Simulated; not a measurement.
# La3YO6: a trial structure relaxed

The task: take a trial cell of La3YO6 to zero force and stress.

Method: DFT PBE, scalar-relativistic, plane waves, PAW.

## Step 1: The system as given

It takes space group P3m1 (No. 156, trigonal). The conventional cell has a = 3.990 Å, b = 3.990 Å, c = 12.408 Å, α = 90.00°, β = 90.00°, γ = 120.00°. Around La (site symmetry 3m) lie 7 O at 2.40 to 2.76 Å. Y (site symmetry 3m) has 7 O at 2.40 to 2.76 Å as nearest neighbours. O (site symmetry 3m) has 3 La at 2.40 Å and 1 Y at 2.48 Å as nearest neighbours. Around O (site symmetry 3m) lie 4 La at 2.40 to 2.48 Å. O (site symmetry 3m) is surrounded by 3 Y at 2.40 Å and 1 La at 2.48 Å. Only part of the 10 independent sites is listed.

Structure file:

```
La Y O
1.0
     3.98997    0.00000    0.00000
    -1.99498    3.45541    0.00000
     0.00000    0.00000   12.40798
La Y O
3 1 6
Direct
  0.66667 0.33333 0.87688
  0.33333 0.66667 0.12312
  0.33333 0.66667 0.62312
  0.66667 0.33333 0.37688
  0.66667 0.33333 0.17705
  0.66667 0.33333 0.67705
  0.33333 0.66667 0.32295
  0.33333 0.66667 0.82295
  0.00000 0.00000 0.00000
  0.00000 0.00000 0.50000
```

The start is an ordering of an alloy on its end members' structure types: elements ordered on the sites of the La2O3 type, La/Y on La (P3m1, No. 156).

## Step 2: Probe: one point on a coarse mesh

File input.yaml:

```yaml
crystal:
  lattice:
    - [3.98996816, 0.0, 0.0]
    - [-1.99498408, 3.45541379, 0.0]
    - [0.0, 0.0, 12.40797709]
  atoms:
    - { symbol: La, position: [0.66666667, 0.33333333, 0.87688217] }
    - { symbol: La, position: [0.33333333, 0.66666667, 0.12311783] }
    - { symbol: La, position: [0.33333333, 0.66666667, 0.62311783] }
    - { symbol: "Y", position: [0.66666667, 0.33333333, 0.37688217] }
    - { symbol: O, position: [0.66666667, 0.33333333, 0.17705467] }
    - { symbol: O, position: [0.66666667, 0.33333333, 0.67705467] }
    - { symbol: O, position: [0.33333333, 0.66666667, 0.32294533] }
    - { symbol: O, position: [0.33333333, 0.66666667, 0.82294533] }
    - { symbol: O, position: [0.0, 0.0, 0.0] }
    - { symbol: O, position: [0.0, 0.0, 0.5] }
basis:
  ecutwfc: 420
kpoints:
  mp_grid: { grid: [6, 6, 2] }
hamiltonian:
  xc: pbe
scf:
  occupations: { method: gaussian, width: 0.1 }
  lower_state_search: "off"
output:
  forces: true
  stress: true
  eigenvalues: true
```

Command:

```
dft run input.yaml --threads 1 --pin off --max-ram 2560MiB --backend cpu --events-out ev --progress --plain --runs-dir out
```

Output, shortened:

```text
[...]
SCF converged after 9 iterations
Free energy (F): -26022.228924 eV
[...]
E sigma→0 (E₀):  -26022.228924 eV
Fermi energy:    10.449826 eV
[...]
--- Forces (eV/Å), atoms counted from 1 ---
  atom   1  La     0.00000000     0.00000000    -0.24747175
  atom   2  La    -0.00000000     0.00000000     0.54955772
  atom   3  La     0.00000000     0.00000000     0.13306665
  atom   4  Y      0.00000000     0.00000000    -1.52186791
  atom   5  O      0.00000000     0.00000000     0.54744719
  atom   6  O      0.00000000     0.00000000    -0.06450058
  atom   7  O     -0.00000000    -0.00000000     1.02875660
  atom   8  O      0.00000000    -0.00000000     0.01379764
[...]
--- Stress (GPa, compression-positive) ---
       -9.297479       0.000000       0.000000
       -0.000000      -9.297479       0.000000
        0.000000       0.000000      -6.273748
  P = ⅓ Tr σ = -8.2896 GPa (-82.896 kbar)
--- Band table (eV; the first three rows and the last of 14) ---
[...]
```

It took 9.4 s on 1 thread of Intel Xeon Platinum 8488C (Sapphire Rapids), shared host; peak memory 0.48 GiB.

The probe gives pressure -8.3 GPa, largest force 1.52 eV/Å, gap on this mesh 3.81 eV. A cheap, loose relaxation comes first.

(Part 1 of 4 ends here.)
